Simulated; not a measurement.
# HgF2: a trial structure relaxed, part 2 of 2

Where does HgF2 go from the start given, structure listed in a database for this formula (P4_2/mnm, No. 136)?

DFT PBE, scalar-relativistic, plane waves, PAW. The steps go on from the part before.

## 4. Changing settings: structure

The input, input.yaml:

```yaml
crystal:
  lattice:
    - [5.0934545748, 0.0, 0.0]
    - [0.0, 5.0934545748, 0.0]
    - [0.0, 0.0, 4.2667143757]
  atoms:
    - { symbol: Hg, position: [0.0, 0.0, 0.0] }
    - { symbol: Hg, position: [0.5, 0.5, 0.5] }
    - { symbol: F, position: [0.2841039676, 0.2841039676, 0.0] }
    - { symbol: F, position: [0.7158960324, 0.7158960324, 0.0] }
    - { symbol: F, position: [0.7841039676, 0.2158960324, 0.5] }
    - { symbol: F, position: [0.2158960324, 0.7841039676, 0.5] }
basis:
  ecutwfc: 420
kpoints:
  mp_grid: { grid: [8, 8, 10] }
hamiltonian:
  xc: pbe
scf:
  occupations: { method: gaussian, width: 0.02 }
output:
  forces: true
  eigenvalues: true
  stress: true
```

Run with:

```console
$ dft run input.yaml --threads 1 --pin off --max-ram 2560MiB --backend cpu --events-out ev --progress --plain --runs-dir out
```

Log (excerpt; [...] marks lines left out):

```text
Warning: RAYON_NUM_THREADS=1 ignored (pool sized by the plan → 1); use --threads N
[...]
Pseudopotentials: kind: paw
Pseudopotential: Hg, paw, valence charge 20, recommended cutoff 420 eV (normal), Hg.paw
Pseudopotential: F, paw, valence charge 7, recommended cutoff 420 eV (normal), F.paw
Functional definition: PBE
[...]
Crystal: 6 atoms, lattice volume = 110.693 Å³
Basis set: ecut = 420 eV, 2143 PW (Γ), exchange–correlation on 72×72×60 points (8 copies of the dense FFT grid, shifted against one another)
Bands: 41, of which v1, the nominal top of the filled ones, is band 34 counted from 1 (33 counted from 0)
Symmetry: 16 space group operations
Space group: P42/mnm (ITA 136), of the structure as read, at distance tolerance 4.8e-5 Å
k-points: 90 of 640
[...]
SCF iter   1: F=—  HF=-30857.698188 eV  |F-HF|=—  |Δ(HF+E_count)|=         —  Δρ=2.95e-3  dr2=2.92e-3  ethr=1.77e-3  ⟨swp⟩=6.2  Hψ=14121  notcnv=0  defer=1
[...]
SCF iter   6: F=-30857.701292 eV  HF=-30857.701291 eV  |F-HF|=4.57e-8  |Δ(HF+E_count)|=   8.77e-7  Δρ=4.38e-6  dr2=1.76e-8  ethr=1.47e-10  ⟨swp⟩=5.2  Hψ=14590  notcnv=0
[...]
SCF converged after 6 iterations
Free energy (F): -30857.701292 eV
[...]
E sigma→0 (E₀):  -30857.701292 eV
Fermi energy:    4.609994 eV
[...]
--- Forces (eV/Å), atoms counted from 1 ---
  atom   1  Hg     0.00000000    -0.00000000     0.00000000
  atom   2  Hg     0.00000000     0.00000000     0.00000000
  atom   3  F      0.00020465     0.00020465     0.00000000
  atom   4  F     -0.00020465    -0.00020465     0.00000000
  atom   5  F      0.00020465    -0.00020465     0.00000000
  atom   6  F     -0.00020465     0.00020465     0.00000000
[...]
--- Stress (GPa, compression-positive) ---
       -0.012476       0.000000       0.000000
        0.000000      -0.012476       0.000000
        0.000000       0.000000       0.026218
  P = ⅓ Tr σ = 0.0004 GPa (0.004 kbar)
--- Band table (eV; the first three rows and the last of 90) ---
[...]
```

Wall time 14 s (1 thread of Intel Xeon Platinum 8488C (Sapphire Rapids), shared host); peak memory 0.57 GiB.

| run | ending | energy change | pressure (GPa) | gap (eV) | force (eV/Å) | cycles | time |
| --- | --- | --- | --- | --- | --- | --- | --- |
| step 3 | converged | 0 | 0.0 | 1.92 | 0.00 | - | 7.3 min |
| variant | converged | 0.0 meV/atom | 0.0 | 1.92 | 0.00 | 6 | 14 s |


## 5. Relaxation repeated

The input, input.yaml:

```yaml
crystal:
  lattice:
    - [5.0934545748, 0.0, 0.0]
    - [0.0, 5.0934545748, 0.0]
    - [0.0, 0.0, 4.2667143757]
  atoms:
    - { symbol: Hg, position: [0.0, 0.0, 0.0] }
    - { symbol: Hg, position: [0.5, 0.5, 0.5] }
    - { symbol: F, position: [0.2841039676, 0.2841039676, 0.0] }
    - { symbol: F, position: [0.7158960324, 0.7158960324, 0.0] }
    - { symbol: F, position: [0.7841039676, 0.2158960324, 0.5] }
    - { symbol: F, position: [0.2158960324, 0.7841039676, 0.5] }
basis:
  ecutwfc: 420
kpoints:
  mp_grid: { grid: [6, 6, 6] }
hamiltonian:
  xc: pbe
scf:
  occupations: { method: gaussian, width: 0.02 }
output:
  forces: true
  stress: true
  eigenvalues: true
relax:
  adjacent_minimum: "off"
  f_tol: 0.01
  max_steps: 80
  cell: { stress_tol: 0.05 }
```

Run with:

```console
$ dft run input.yaml --threads 1 --pin off --max-ram 2560MiB --backend cpu --events-out ev --progress --plain --runs-dir out
```

Log (excerpt; [...] marks lines left out):

```text
Warning: RAYON_NUM_THREADS=1 ignored (pool sized by the plan → 1); use --threads N
[...]
[... 4 set-up lines as earlier in the session ...]
[...]
Crystal: 6 atoms, lattice volume = 110.693 Å³
Basis set: ecut = 420 eV, 2143 PW (Γ), exchange–correlation on 72×72×60 points (8 copies of the dense FFT grid, shifted against one another)
Bands: 41, of which v1, the nominal top of the filled ones, is band 34 counted from 1 (33 counted from 0)
[... 2 set-up lines as earlier in the session ...]
k-points: 40 of 216
[...]
SCF iter   1: F=—  HF=-30857.698071 eV  |F-HF|=—  |Δ(HF+E_count)|=         —  Δρ=2.95e-3  dr2=2.92e-3  ethr=1.77e-3  ⟨swp⟩=6.2  Hψ=6255  notcnv=0
[...]
  atom   6  F     -0.00017727     0.00017727     0.00000000
[...]
--- Stress (GPa, compression-positive) ---
       -0.012746       0.000000       0.000000
        0.000000      -0.012746       0.000000
        0.000000       0.000000       0.026469
  P = ⅓ Tr σ = 0.0003 GPa (0.003 kbar)
--- Band table (eV; the first three rows and the last of 40) ---
[...]
--- Relaxed structure (1 steps of the walk, 1 accepted, 1 SCFs on fresh bases) ---
  F+E_penalty+E_count = -30857.70120889 eV   max|allowed force component| = 1.773e-4 eV/Å   (the final SCF, on the basis selected at the relaxed cell)
  cell:  # Å, volume = 110.6926 Å³
    - [5.0934545748, 0.0, 0.0]
    - [0.0, 5.0934545748, 0.0]
    - [0.0, 0.0, 4.2667143757]
  atoms:
    - { symbol: Hg, position: [0.0, 0.0, 0.0] }
    - { symbol: Hg, position: [0.5, 0.5, 0.5] }
    - { symbol: F, position: [0.2841039676, 0.2841039676, 0.0] }
    - { symbol: F, position: [0.7158960324, 0.7158960324, 0.0] }
    - { symbol: F, position: [0.7841039676000001, 0.21589603240000002, 0.5] }
    - { symbol: F, position: [0.21589603240000002, 0.7841039676000001, 0.5] }
```

Run time: 16 s. Hardware: 1 thread of Intel Xeon Platinum 8488C (Sapphire Rapids), shared host; peak memory 0.47 GiB.

The steps of the relaxation:

| step | energy from step 1 (eV/cell) | largest force component (eV/Å) | pressure (GPa) | volume (Å³) |
| --- | --- | --- | --- | --- |
| 1 | 0.0000 | 0.0002 | 0.00 | 110.69 |
| 2 | 0.0000 | 0.0002 | 0.00 | 110.69 |

Step 1 is the start. Step 2 repeats the geometry before it on a plane-wave basis chosen anew for that cell, so its energy need not be comparable with the rows above.

|  | before | after | change |
| --- | --- | --- | --- |
| a (Å) | 5.093 | 5.093 | 0.0 % |
| b (Å) | 5.093 | 5.093 | 0.0 % |
| c (Å) | 4.267 | 4.267 | 0.0 % |
| volume (Å³/atom) | 18.45 | 18.45 | 0.0 % |
| shortest distance (Å) | 2.046 | 2.046 | 0.0 % |
| space group (0.01 Å) | P4_2/mnm | P4_2/mnm | same |

The run keeps the 16 symmetry operations of the start, so it could not have lowered the symmetry.

## 6. Changing settings: ecutwfc 44.1 Ry

input.yaml, as its differences from that of step 5:

```diff
@@ -13,3 +13,3 @@
 basis:
-  ecutwfc: 420
+  ecutwfc: "44.1 Ry"
 kpoints:
@@ -22,8 +22,3 @@
   forces: true
+  eigenvalues: true
   stress: true
-  eigenvalues: true
-relax:
-  adjacent_minimum: "off"
-  f_tol: 0.01
-  max_steps: 80
-  cell: { stress_tol: 0.05 }
```

Run with:

```console
$ dft run input.yaml --threads 1 --pin off --max-ram 2560MiB --backend cpu --events-out ev --progress --plain --runs-dir out
```

Log (excerpt; [...] marks lines left out):

```text
Warning: RAYON_NUM_THREADS=1 ignored (pool sized by the plan → 1); use --threads N
[...]
[... 4 set-up lines as earlier in the session ...]
[...]
Crystal: 6 atoms, lattice volume = 110.693 Å³
Basis set: ecut = 600.0110667240353 eV, 3701 PW (Γ), exchange–correlation on 90×90×72 points (8 copies of the dense FFT grid, shifted against one another)
Bands: 41, of which v1, the nominal top of the filled ones, is band 34 counted from 1 (33 counted from 0)
[... 2 set-up lines as earlier in the session ...]
k-points: 40 of 216
[...]
SCF iter   1: F=—  HF=-30857.725298 eV  |F-HF|=—  |Δ(HF+E_count)|=         —  Δρ=3.01e-3  dr2=3.07e-3  ethr=1.77e-3  ⟨swp⟩=6.3  Hψ=6312  notcnv=0
[...]
SCF iter   6: F=-30857.728883 eV  HF=-30857.728883 eV  |F-HF|=4.32e-8  |Δ(HF+E_count)|=   9.23e-7  Δρ=4.48e-6  dr2=1.55e-8  ethr=1.47e-10  ⟨swp⟩=5.5  Hψ=6558  notcnv=0
[...]
SCF converged after 6 iterations
Free energy (F): -30857.728883 eV
[...]
E sigma→0 (E₀):  -30857.728883 eV
Fermi energy:    4.610923 eV
[...]
--- Forces (eV/Å), atoms counted from 1 ---
  atom   1  Hg     0.00000000    -0.00000000     0.00000000
  atom   2  Hg     0.00000000     0.00000000     0.00000000
  atom   3  F     -0.00025995    -0.00025995     0.00000000
  atom   4  F      0.00025995     0.00025995     0.00000000
  atom   5  F     -0.00025995     0.00025995     0.00000000
  atom   6  F      0.00025995    -0.00025995     0.00000000
[...]
--- Stress (GPa, compression-positive) ---
       -0.010949       0.000000       0.000000
        0.000000      -0.010949       0.000000
        0.000000       0.000000       0.032932
  P = ⅓ Tr σ = 0.0037 GPa (0.037 kbar)
--- Band table (eV; the first three rows and the last of 40) ---
[...]
```

Wall time 13 s (1 thread of Intel Xeon Platinum 8488C (Sapphire Rapids), shared host); peak memory 0.56 GiB.

| run | ending | energy change | pressure (GPa) | gap (eV) | force (eV/Å) | cycles | time |
| --- | --- | --- | --- | --- | --- | --- | --- |
| step 5 | converged | 0 | 0.0 | 1.92 | 0.00 | - | 16 s |
| variant | converged | -4.6 meV/atom | 0.0 | 1.92 | 0.00 | 6 | 13 s |

Changing the cutoff moves the energy by -4.6 meV/atom. More plane waves (600.011 against 420 eV) lower the energy, so the reference carries about that much basis error.

## 7. Results

What follows sums up all 2 parts. Changes of volume or cell count from the first structure of part 1.

Formation energies count from the elements, computed with the same settings in runs not shown here.

```
                          quantity                                                                      value
                              cell  a = 5.093 Å, b = 5.093 Å, c = 4.267 Å, α = 90.00°, β = 90.00°, γ = 90.00°
                       space group                                                         P4_2/mnm (No. 136)
                            volume                                                              18.45 Å³/atom
                   gap on the mesh                                                                    1.92 eV
formation energy from the elements                                                             -1.407 eV/atom
```

In words: The space group stayed P4_2/mnm, and from the first guess the volume went from 16.73 to 18.45 Å³/atom. With -1.41 eV/atom it lies under the elements, which doesn't yet make it stable against other compounds of them. These runs have no spin-orbit coupling; with Hg it would split and shift bands.

The gaps are Kohn-Sham values of a semilocal functional, not quasiparticle or optical gaps. Such gaps usually fall short of the measured ones; spin-orbit coupling, left out here, narrows gaps with Hg, so the two errors partly cancel.
